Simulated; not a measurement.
# Hf2BeCN2: what a guessed cell relaxes into, part 3 of 3

Where does this trial cell of Hf2BeCN2 go when cell and atoms are let free?

DFT PBE, scalar-relativistic, plane waves, PAW. The steps go on from the part before.

### Step 5. Changed: ecutwfc 29.4 Ry

input.yaml

```yaml
crystal:
  lattice:
    - [3.4049320268, 0.0, 0.0]
    - [0.0, 3.4049320268, 0.0]
    - [0.0, 0.0, 5.6826864527]
  atoms:
    - { symbol: Hf, position: [0.0, 0.0, 0.2494805866] }
    - { symbol: Hf, position: [0.0, 0.0, 0.7505194134] }
    - { symbol: Be, position: [0.5, 0.5, 0.0] }
    - { symbol: C, position: [0.5, 0.5, 0.5] }
    - { symbol: "N", position: [0.0, 0.5, 0.0] }
    - { symbol: "N", position: [0.5, 0.0, 0.0] }
basis:
  ecutwfc: "29.4 Ry"
kpoints:
  mp_grid: { grid: [12, 12, 8] }
hamiltonian:
  xc: pbe
scf:
  occupations: { method: gaussian, width: 0.1 }
output:
  forces: true
  eigenvalues: true
  stress: true
```

On the command line:

```console
$ dft run input.yaml --threads 1 --pin off --max-ram 2048MiB --backend cpu --events-out ev --progress --plain --runs-dir out
```

Log, cut to the lines that bear on the results:

```text
Warning: basis.ecutwfc = 400.00737781602356 eV is below the records' recommended 420 eV, and the density's cutoff is lower with it unless basis.ecutrho_ratio is high enough to keep the records' density cutoff: compare with a run at a higher cutoff
Warning: RAYON_NUM_THREADS=1 ignored (pool sized by the plan → 1); use --threads N
[...]
Pseudopotentials: kind: paw
Pseudopotential: Hf, paw, valence charge 26, recommended cutoff 420 eV (normal), Hf.paw
Pseudopotential: Be, paw, valence charge 2, recommended cutoff 420 eV (normal), Be.paw
[...]
--- Forces (eV/Å), atoms counted from 1 ---
  atom   1  Hf     0.00000000     0.00000000     0.00579061
  atom   2  Hf     0.00000000     0.00000000    -0.00579061
  atom   3  Be     0.00000000     0.00000000     0.00000000
  atom   4  C      0.00000000     0.00000000     0.00000000
  atom   5  N      0.00000000     0.00000000     0.00000000
  atom   6  N      0.00000000    -0.00000000     0.00000000
[...]
--- Stress (GPa, compression-positive) ---
        0.017195       0.000000       0.000000
        0.000000       0.017195       0.000000
        0.000000       0.000000       0.030920
  P = ⅓ Tr σ = 0.0218 GPa (0.218 kbar)
--- Band table (eV; the first three rows and the last of 140) ---
[...]
```

Run time: 8.9 s. Hardware: 1 thread of Intel Xeon 6975P-C (Granite Rapids), shared host; peak memory 0.59 GiB.

```csv
run,ending,energy change,pressure (GPa),gap (eV),force (eV/Å),cycles,time
step 4,converged,0,0.0,0.00,0.00,-,60 s
variant,converged,+3.1 meV/atom,0.0,0.00,0.01,9,8.9 s
```

Changing the cutoff moves the energy by +3.1 meV/atom. The lower cutoff gives the higher energy: the smaller basis describes the state less well. The log warns that the cutoff is under what these potentials recommend, so the shift is basis error. 

### Step 6. What came out

This closing draws on all 3 parts. Changes of volume or cell count from the first structure of part 1.

| quantity | value |
| --- | --- |
| symmetry at the end (tolerance 0.05 Å) | space group P4/mmm (No. 123) |
| conventional cell | a = 3.405 Å, b = 3.405 Å, c = 5.683 Å, α = 90.00°, β = 90.00°, γ = 90.00° |
| volume | 10.98 Å³/atom |
| energy over the elements (uncorrected; H, N, O, F and Cl as molecules) | -0.36 eV/atom |
| gap on the mesh | none (metal) |

In words: The space group P4/mmm (No. 123) is kept, and the volume per atom shrinks by 9.4 % from the first guess. A negative formation energy is needed for stability but isn't enough; other structures and compounds were not set against it here. No finished test with a distortion of lower symmetry is shown, so the end may be a saddle point. Spin-orbit coupling is left out for Hf.
